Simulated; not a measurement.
# Os: which structure is lowest, part 2 of 2

2 trial structures of Os are relaxed, then compared.

DFT PBEsol, scalar-relativistic, plane waves, PAW.

## Step 5: Candidate B: structure listed in a database for this formula (Fm-3m, No. 225)

The structure is cubic, space group Fm-3m (No. 225). Conventional cell: a = 3.844 Å, b = 3.844 Å, c = 3.844 Å, α = 90.00°, β = 90.00°, γ = 90.00°. Os (site symmetry m-3m) is surrounded by 12 Os at 2.72 Å.

```
Os
1.0
     0.00000    1.92204    1.92204
     1.92204    0.00000    1.92204
     1.92204    1.92204    0.00000
Os
1
Direct
  0.00000 0.00000 0.00000
```

## Step 6: A first look at the start (candidate B)

Input file input.yaml:

```yaml
crystal:
  lattice:
    - [0.0, 1.9220413878, 1.9220413878]
    - [1.9220413878, 0.0, 1.9220413878]
    - [1.9220413878, 1.9220413878, 0.0]
  atoms:
    - { symbol: Os, position: [0.0, 0.0, 0.0] }
basis:
  ecutwfc: 420
kpoints:
  mp_grid: { grid: [8, 8, 8] }
hamiltonian:
  xc: pbesol
scf:
  occupations: { method: gaussian, width: 0.1 }
  lower_state_search: "off"
output:
  forces: true
  stress: true
  eigenvalues: true
```

The log of the run, cut to the lines that bear on the results:

```text
Warning: RAYON_NUM_THREADS=1 ignored (pool sized by the plan → 1); use --threads N
[...]
Pseudopotentials: kind: paw
Pseudopotential: Os, paw, valence charge 16, recommended cutoff 420 eV (normal), Os.paw
Functional definition: PBEsol
[...]
Crystal: 1 atoms, lattice volume = 14.201 Å³
Basis set: ecut = 420 eV, 283 PW (Γ), exchange–correlation on 40×40×40 points (8 copies of the dense FFT grid, shifted against one another)
[...]
--- Forces (eV/Å), atoms counted from 1 ---
  atom   1  Os    -0.00000000     0.00000000     0.00000000
[...]
--- Stress (GPa, compression-positive) ---
       -7.528436      -0.000000      -0.000000
       -0.000000      -7.528436      -0.000000
       -0.000000       0.000000      -7.528436
  P = ⅓ Tr σ = -7.5284 GPa (-75.284 kbar)
--- Band table (eV; the first three rows and the last of 29) ---
  k-point 0: bands = ["-61.1986", "-20.0822", "-20.0822", "-20.0822", "14.5206", "22.3121", "22.3121", "22.3121", "25.3097", "25.3097", "38.6139", "44.2071"]
[...]
```

It took 0.49 s on 1 thread of an x86-64 CPU, shared host; peak memory 0.31 GiB.

From the probe: pressure -7.5 GPa, largest force 0.00 eV/Å, gap on this mesh none (metal). Stress or forces are large, so a loose relaxation on a coarse mesh comes first.

## Step 7: A loose first relaxation (candidate B)

Changes to input.yaml since step 6:

```diff
@@ -20 +20,6 @@
   eigenvalues: true
+relax:
+  adjacent_minimum: "off"
+  f_tol: 0.04
+  max_steps: 70
+  cell: { stress_tol: 0.4 }
```

The log of the run:

```text
Warning: RAYON_NUM_THREADS=1 ignored (pool sized by the plan → 1); use --threads N
Engine: dft, x86_64-unknown-linux-gnu
Pseudopotentials: kind: paw
Pseudopotential: Os, paw, valence charge 16, recommended cutoff 420 eV (normal), Os.paw
Functional definition: PBEsol
  exchange = pbesol_x
  correlation = pbesol_c
Crystal: 1 atoms, lattice volume = 14.201 Å³
Basis set: ecut = 420 eV, 283 PW (Γ), exchange–correlation on 40×40×40 points (8 copies of the dense FFT grid, shifted against one another)
Bands: 12, of which v1, the nominal top of the filled ones, is band 8 counted from 1 (7 counted from 0)
Symmetry: 48 space group operations
Space group: Fm-3m (ITA 225), of the structure as read, at distance tolerance 2.4e-5 Å
k-points: 29 of 512
Non-local potential: Os, projectors of the file, l = 0: 3, l = 1: 2, l = 2: 2, l = 3: 1
PAW form: soft (Blöchl's): semilocal exchange-correlation on the pseudo side does not see the compensation charge
PAW frozen core: Os, regenerated for the run's functional, and the local potential with it (the file was generated under x = pbe(κ = 0.804, μ = 0.2195149727645171), c = pbe(β = 0.06672455060314922))
PAW one-centre angular grid: Os, 590 points (default); XC on 64 Gauss nodes
Initial density: superposition of atomic densities (neutral atoms: chi_scale 0, normalization atom), corrected by the library's trained network
Initial wavefunctions: pseudopotential atomic-orbital guess
Functional: x = pbesol(κ = 0.804, μ = 0.12345679012345678), c = pbesol(β = 0.046)
SCF iter   1: F=—  HF=-11250.928052 eV  |F-HF|=—  |Δ(HF+E_count)|=         —  Δρ=1.10e-2  dr2=4.29e-3  ethr=1.77e-3  ⟨swp⟩=5.0  Hψ=1756  notcnv=0
preconditioner: auto → none  [metal: Δε(μ)=0.051 eV  Ē_g=11.933 eV  σ=0.100 eV  W_gap=0.28  n_scr=0 (ndim 8)  ℏωp=27.9 eV  f_vac=0.000  D(μ)=1.49/eV (n_scr^D=14)]
SCF iter   2: F=—  HF=-11250.926705 eV  |F-HF|=—  |Δ(HF+E_count)|=   1.35e-3  Δρ=4.96e-3  dr2=7.00e-4  ethr=2.68e-5  ⟨swp⟩=1.3  Hψ=604  notcnv=0
SCF iter   3: F=—  HF=-11250.926709 eV  |F-HF|=—  |Δ(HF+E_count)|=   3.78e-6  Δρ=6.54e-4  dr2=2.11e-5  ethr=4.37e-6  ⟨swp⟩=1.0  Hψ=341  notcnv=0
SCF iter   4: F=—  HF=-11250.926705 eV  |F-HF|=—  |Δ(HF+E_count)|=   3.60e-6  Δρ=1.07e-4  dr2=5.57e-7  ethr=1.32e-7  ⟨swp⟩=2.6  Hψ=533  notcnv=0
iter 5 did not close the SCF: its close was put off for the readings that it lacked (scf_convergence_deferred on its scf_iter line)
SCF iter   5: F=-11250.926705 eV  HF=-11250.926706 eV  |F-HF|=9.89e-9  |Δ(HF+E_count)|=   2.20e-7  Δρ=2.02e-5  dr2=2.65e-8  ethr=3.48e-9  ⟨swp⟩=2.3  Hψ=483  notcnv=0
SCF iter   6: F=-11250.926705 eV  HF=-11250.926706 eV  |F-HF|=5.77e-10  |Δ(HF+E_count)|=  2.76e-10  Δρ=3.79e-6  dr2=1.12e-9  ethr=1.66e-10  ⟨swp⟩=2.6  Hψ=1149  notcnv=0
SCF 1 converged in 6 iterations: F = -11250.926705 eV  dr2 = 1.12e-9
relax step   1: F+E_penalty+E_count = -11250.92670550 eV  Δ(F+E_penalty+E_count) = +0.000e0 eV  max|allowed force component| = 0.000e0 eV/Å  Δτ_max = 0.0000 Å  P = -7.528 GPa  Ω = 14.201 Å³  (6 SCF iters, dr2 threshold 1.00e-7 eV, accepted)
Crystal: 1 atoms, lattice volume = 13.409 Å³
Basis set: ecut = 420 eV, 259 PW (Γ), exchange–correlation on 40×40×40 points (8 copies of the dense FFT grid, shifted against one another)
Initial density: handed on by an earlier stage of this run
Initial wavefunctions: those handed on with the density
iter 1 solved again at ethr=1.24e-6 eV; its pass at ethr=3.10e-3 eV (dr2=1.99e-4 eV) is discarded
SCF iter   1: F=—  HF=-11250.904220 eV  |F-HF|=—  |Δ(HF+E_count)|=         —  Δρ=2.14e-3  dr2=1.97e-4  ethr=1.24e-6  ⟨swp⟩=1.8  Hψ=2565  notcnv=0
preconditioner: auto → none  [metal: Δε(μ)=0.042 eV  Ē_g=12.600 eV  σ=0.100 eV  W_gap=0.23  n_scr=0 (ndim 8)  ℏωp=28.7 eV  f_vac=0.000  D(μ)=1.50/eV (n_scr^D=14)]
SCF iter   2: F=—  HF=-11250.904387 eV  |F-HF|=—  |Δ(HF+E_count)|=   1.67e-4  Δρ=9.98e-4  dr2=4.07e-5  ethr=1.23e-6  ⟨swp⟩=1.0  Hψ=348  notcnv=0
SCF iter   3: F=—  HF=-11250.904447 eV  |F-HF|=—  |Δ(HF+E_count)|=   5.97e-5  Δρ=3.85e-5  dr2=6.24e-8  ethr=6.25e-10  ⟨swp⟩=4.0  Hψ=1479  notcnv=0
SCF iter   4: F=-11250.904447 eV  HF=-11250.904447 eV  |F-HF|=2.44e-8  |Δ(HF+E_count)|=   6.19e-8  Δρ=1.59e-5  dr2=3.18e-8  ethr=3.90e-10  ⟨swp⟩=2.0  Hψ=1276  notcnv=0
SCF 2 converged in 4 iterations: F = -11250.904447 eV  dr2 = 3.18e-8
relax step   2: F+E_penalty+E_count = -11250.90444716 eV  Δ(F+E_penalty+E_count) = +2.226e-2 eV  max|allowed force component| = 0.000e0 eV/Å  Δτ_max = 0.0000 Å  P = +18.027 GPa  Ω = 13.409 Å³  energy of the carried Pulay correction = +3.507e-4 eV  (4 SCF iters, dr2 threshold 1.00e-7 eV, rejected (line search))
Crystal: 1 atoms, lattice volume = 13.958 Å³
iter 1 solved again at ethr=6.29e-7 eV; its pass at ethr=3.10e-3 eV (dr2=1.01e-4 eV) is discarded
SCF iter   1: F=—  HF=-11250.932890 eV  |F-HF|=—  |Δ(HF+E_count)|=         —  Δρ=1.46e-3  dr2=9.63e-5  ethr=6.29e-7  ⟨swp⟩=2.4  Hψ=2533  notcnv=0
preconditioner: auto → none  [metal: Δε(μ)=0.068 eV  Ē_g=12.129 eV  σ=0.100 eV  W_gap=0.37  n_scr=0 (ndim 8)  ℏωp=28.1 eV  f_vac=0.000  D(μ)=1.51/eV (n_scr^D=14)]
SCF iter   2: F=—  HF=-11250.932977 eV  |F-HF|=—  |Δ(HF+E_count)|=   8.76e-5  Δρ=6.77e-4  dr2=2.00e-5  ethr=6.02e-7  ⟨swp⟩=1.0  Hψ=348  notcnv=0
SCF iter   3: F=—  HF=-11250.933007 eV  |F-HF|=—  |Δ(HF+E_count)|=   2.97e-5  Δρ=8.42e-5  dr2=8.71e-7  ethr=1.25e-7  ⟨swp⟩=1.4  Hψ=389  notcnv=0
SCF iter   4: F=—  HF=-11250.933011 eV  |F-HF|=—  |Δ(HF+E_count)|=   3.73e-6  Δρ=1.79e-5  dr2=9.72e-9  ethr=5.44e-9  ⟨swp⟩=2.4  Hψ=535  notcnv=0
SCF iter   5: F=-11250.933011 eV  HF=-11250.933011 eV  |F-HF|=1.11e-10  |Δ(HF+E_count)|=   9.04e-9  Δρ=1.44e-6  dr2=1.48e-10  ethr=4.00e-12  ⟨swp⟩=4.0  Hψ=1155  notcnv=0
SCF 3 converged in 5 iterations: F = -11250.933011 eV  dr2 = 1.48e-10
relax step   3: F+E_penalty+E_count = -11250.93301067 eV  Δ(F+E_penalty+E_count) = -6.305e-3 eV  max|allowed force component| = 0.000e0 eV/Å  Δτ_max = 0.0000 Å  P = -0.538 GPa  Ω = 13.958 Å³  energy of the carried Pulay correction = +1.055e-4 eV  (5 SCF iters, accepted)
Crystal: 1 atoms, lattice volume = 13.940 Å³
iter 1 solved again at ethr=1.05e-9 eV; its pass at ethr=3.10e-3 eV (dr2=1.68e-7 eV) is discarded
SCF iter   1: F=—  HF=-11250.933049 eV  |F-HF|=—  |Δ(HF+E_count)|=         —  Δρ=5.19e-5  dr2=1.31e-7  ethr=1.05e-9  ⟨swp⟩=2.0  Hψ=2246  notcnv=0
preconditioner: auto → none  [metal: Δε(μ)=0.067 eV  Ē_g=12.144 eV  σ=0.100 eV  W_gap=0.36  n_scr=0 (ndim 8)  ℏωp=28.1 eV  f_vac=0.000  D(μ)=1.51/eV (n_scr^D=14)]
SCF iter   2: F=-11250.933048 eV  HF=-11250.933048 eV  |F-HF|=2.79e-8  |Δ(HF+E_count)|=   2.05e-7  Δρ=2.43e-5  dr2=2.63e-8  ethr=6.25e-10  ⟨swp⟩=2.0  Hψ=1045  notcnv=0
SCF 4 converged in 2 iterations: F = -11250.933048 eV  dr2 = 2.63e-8
relax step   4: F+E_penalty+E_count = -11250.93304847 eV  Δ(F+E_penalty+E_count) = -3.781e-5 eV  max|allowed force component| = 0.000e0 eV/Å  Δτ_max = 0.0000 Å  P = +0.020 GPa  Ω = 13.940 Å³  energy of the carried Pulay correction = +1.135e-4 eV  (2 SCF iters, dr2 threshold 1.00e-7 eV, accepted)
Initial wavefunctions: pseudopotential atomic-orbital guess (no wavefunctions were taken with the density)
iter 1 solved again at ethr=7.40e-8 eV; its pass at ethr=3.10e-3 eV (dr2=1.18e-5 eV) is discarded
SCF iter   1: F=—  HF=-11250.932935 eV  |F-HF|=—  |Δ(HF+E_count)|=         —  Δρ=5.41e-5  dr2=9.37e-8  ethr=7.40e-8  ⟨swp⟩=3.1  Hψ=2656  notcnv=0
SCF iter   2: F=—  HF=-11250.932938 eV  |F-HF|=—  |Δ(HF+E_count)|=   2.70e-6  Δρ=2.41e-5  dr2=1.73e-8  ethr=5.85e-10  ⟨swp⟩=2.2  Hψ=505  notcnv=0
SCF iter   3: F=-11250.932938 eV  HF=-11250.932938 eV  |F-HF|=1.16e-10  |Δ(HF+E_count)|=  1.66e-10  Δρ=1.72e-6  dr2=2.97e-10  ethr=4.00e-12  ⟨swp⟩=2.5  Hψ=1307  notcnv=0
SCF 5 converged in 3 iterations: F = -11250.932938 eV  dr2 = 2.97e-10
relax step   5: F+E_penalty+E_count = -11250.93293784 eV  Δ(F+E_penalty+E_count) = +1.106e-4 eV  max|allowed force component| = 0.000e0 eV/Å  Δτ_max = 0.0000 Å  P = +0.031 GPa  Ω = 13.940 Å³  stress off target by 3.05e-2 GPa  SCF on the basis re-selected at this cell (its energy is not comparable with the rows above)  (3 SCF iters)
basis re-selected at this cell: Δ(F+E_penalty+E_count) = +1.106e-4 eV, ΔP = +0.011 GPa vs the last step (what re-selecting the basis moved, of the pressure what is left beyond the Pulay correction that the steps carried, after the strain that the cell walked since its last selection, with what the two solves' SCF thresholds leave and, on support functions, any second-order correction that the steps lacked; it is no measure of the basis error at this ecutwfc). This SCF's stress stands 3.05e-2 GPa from its target on what of the cell is left free (relax.cell.stress_tol is 4.00e-1 GPa) and its largest allowed force component is 0.00e0 eV/Å (relax.f_tol is 4.00e-2 eV/Å): within both
SCF converged after 3 iterations
Free energy (F): -11250.932938 eV
Harris-Foulkes:  -11250.932938 eV  (|F-HF|=1.16e-10)
Internal energy: -11250.925407 eV  (E = F + TS)
E sigma→0 (E₀):  -11250.929172 eV
Entropy (-TS):   -0.007531 eV (-7.531 meV/atom)
Fermi energy:    25.612780 eV
--- Per-component energies (eV) ---
  E_band       = -65.816564
  E_kinetic    = 562.353449
  E_local      = -781.683088  (includes V_loc(G=0)·N_el)
  E_nonlocal   = 1.410878
  E_hartree    = 324.089578
  E_xc         = -265.392646
  E_vxc        = -283.976572  (∫ρ·V_xc dr)
  E_paw        = -8879.965861  (= ΣΔE_a)
  E_vpaw       = -212.099708  (= ΣTr[D̂ρ^β])
  E_aug_tail   = -0.000095  (compensation charges beyond the density's cutoff)
  E_ewald      = -2211.985555
  E_core_change = 0.247933  (= ΣΔE_core)
  E_smearing   = -0.007531  (= −TS)
  E_closure    = 0.000000  (closes the sum)
  Σ components = -11250.932938   (vs F -11250.932938, Δ=0.00e0)
--- Forces (eV/Å), atoms counted from 1 ---
  atom   1  Os     0.00000000    -0.00000000     0.00000000
  max |Σ_I F_I| component: 8.83e-32 eV/Å
--- Stress (GPa, compression-positive) ---
        0.030508      -0.000000      -0.000000
       -0.000000       0.030508      -0.000000
       -0.000000      -0.000000       0.030508
  P = ⅓ Tr σ = 0.0305 GPa (0.305 kbar)
--- Band table (eV; the first three rows and the last of 29) ---
  k-point 0: bands = ["-60.6455", "-19.5053", "-19.5053", "-19.5053", "14.9322", "22.8036", "22.8036", "22.8036", "25.8881", "25.8881", "39.1544", "44.8499"]
  k-point 1: bands = ["-60.6305", "-19.6748", "-19.5277", "-19.5277", "15.6494", "22.4089", "23.0966", "23.0966", "25.6981", "25.6981", "40.4001", "42.6015"]
  k-point 2: bands = ["-60.5942", "-20.0718", "-19.5814", "-19.5814", "17.2551", "22.1248", "23.2779", "23.2779", "26.0493", "26.0493", "39.4066", "42.7854"]
  k-point 28: bands = ["-60.5086", "-20.2309", "-20.2309", "-19.9224", "19.9671", "21.6313", "21.6313", "24.9949", "29.0540", "35.3126", "36.0081", "36.0081"]
--- Relaxed structure (4 steps of the walk, 3 accepted, 1 SCFs on fresh bases) ---
  F+E_penalty+E_count = -11250.93293784 eV   max|allowed force component| = 0.000e0 eV/Å   (the final SCF, on the basis selected at the relaxed cell)
  cell:  # Å, volume = 13.9398 Å³
    - [8.375517779072126e-34, 1.9101864612665382, 1.9101864612665382]
    - [1.9101864612665382, 1.11779723971647e-33, 1.9101864612665382]
    - [1.9101864612665382, 1.9101864612665382, -1.2738430082238975e-34]
  atoms:
    - { symbol: Os, position: [0.0, 0.0, 0.0] }
```

Run time: 1.9 s. Hardware: 1 thread of an x86-64 CPU, shared host; peak memory 0.34 GiB.

Step by step:

```
step  E - E(step 1) (eV/cell)  largest force component (eV/Å)  pressure (GPa)  volume (Å³)
   1                   0.0000                          0.0000           -7.53        14.20
   2                   0.0223                          0.0000           18.03        13.41
   3                  -0.0063                          0.0000           -0.54        13.96
   4                  -0.0063                          0.0000            0.02        13.94
   5                  -0.0062                          0.0000            0.03        13.94
```

Step 1 is the start. Step 5 repeats the geometry before it on a plane-wave basis chosen anew for that cell, so its energy need not be comparable with the rows above. The walk judges its steps with a correction for the finite basis (Pulay term) that this column leaves out, so accepted steps can climb here and lower ones be refused.

Lengths and angles in the start's conventional setting:

|  | before | after | change |
| --- | --- | --- | --- |
| a (Å) | 3.844 | 3.820 | -0.6 % |
| b (Å) | 3.844 | 3.820 | -0.6 % |
| c (Å) | 3.844 | 3.820 | -0.6 % |
| volume (Å³/atom) | 14.20 | 13.94 | -1.8 % |
| shortest distance (Å) | 2.718 | 2.701 | -0.6 % |
| space group (0.01 Å) | Fm-3m | Fm-3m | same |

Forces and stress were held to the start's 48 operations: a distortion of lower symmetry was not tested.

## Step 8: The relaxation (candidate B)

Input file input.yaml:

```yaml
crystal:
  lattice:
    - [0.0, 1.9101864613, 1.9101864613]
    - [1.9101864613, 0.0, 1.9101864613]
    - [1.9101864613, 1.9101864613, 0.0]
  atoms:
    - { symbol: Os, position: [0.0, 0.0, 0.0] }
basis:
  ecutwfc: 420
kpoints:
  mp_grid: { grid: [18, 18, 18] }
hamiltonian:
  xc: pbesol
scf:
  occupations: { method: gaussian, width: 0.1 }
output:
  forces: true
  stress: true
  eigenvalues: true
relax:
  adjacent_minimum: "off"
  f_tol: 0.01
  max_steps: 80
  cell: { stress_tol: 0.05 }
```

The log of the run, cut to the lines that bear on the results:

```text
Warning: RAYON_NUM_THREADS=1 ignored (pool sized by the plan → 1); use --threads N
[...]
Pseudopotentials: kind: paw
Pseudopotential: Os, paw, valence charge 16, recommended cutoff 420 eV (normal), Os.paw
Functional definition: PBEsol
[...]
Crystal: 1 atoms, lattice volume = 13.940 Å³
Basis set: ecut = 420 eV, 283 PW (Γ), exchange–correlation on 40×40×40 points (8 copies of the dense FFT grid, shifted against one another)
[...]
--- Relaxed structure (1 steps of the walk, 1 accepted, 1 SCFs on fresh bases) ---
  F+E_penalty+E_count = -11250.92081488 eV   max|allowed force component| = 0.000e0 eV/Å   (the final SCF, on the basis selected at the relaxed cell)
  cell:  # Å, volume = 13.9398 Å³
    - [0.0, 1.9101864613, 1.9101864613]
    - [1.9101864613, 0.0, 1.9101864613]
    - [1.9101864613, 1.9101864613, 0.0]
  atoms:
    - { symbol: Os, position: [0.0, 0.0, 0.0] }
```

Run time: 3.2 s. Hardware: 1 thread of an x86-64 CPU, shared host; peak memory 0.38 GiB.

Step by step:

```
step  energy from step 1 (eV/cell)  largest force component (eV/Å)  pressure (GPa)  volume (Å³)
   1                        0.0000                          0.0000           -0.02        13.94
   2                        0.0000                          0.0000           -0.02        13.94
```

Step 1 is the start. Step 2 repeats the geometry before it on a plane-wave basis chosen anew for that cell, so its energy need not be comparable with the rows above.

Lengths and angles in the start's conventional setting:

|  | before | after | change |
| --- | --- | --- | --- |
| a (Å) | 3.820 | 3.820 | 0.0 % |
| b (Å) | 3.820 | 3.820 | 0.0 % |
| c (Å) | 3.820 | 3.820 | 0.0 % |
| volume (Å³/atom) | 13.94 | 13.94 | 0.0 % |
| shortest distance (Å) | 2.701 | 2.701 | 0.0 % |
| space group (0.01 Å) | Fm-3m | Fm-3m | same |

Forces and stress were held to the start's 48 operations: a distortion of lower symmetry was not tested.

## Step 9: Results

The summary covers parts 1 to 2.

```
candidate                                                                start  space group at the end  atoms  volume (Å³/atom)  energy above the lowest (meV/atom)  gap on the mesh (eV)
        A  structure listed in a database for this formula (P6_3/mmc, No. 194)                P6_3/mmc      2             13.89                                 0.0                  0.00
        B     structure listed in a database for this formula (Fm-3m, No. 225)                   Fm-3m      1             13.94                               139.2                  0.00
```

In words: A (P6_3/mmc) is lowest, 139 meV/atom under B. The ranking holds among these candidates alone. Spin-orbit coupling is left out for Os.
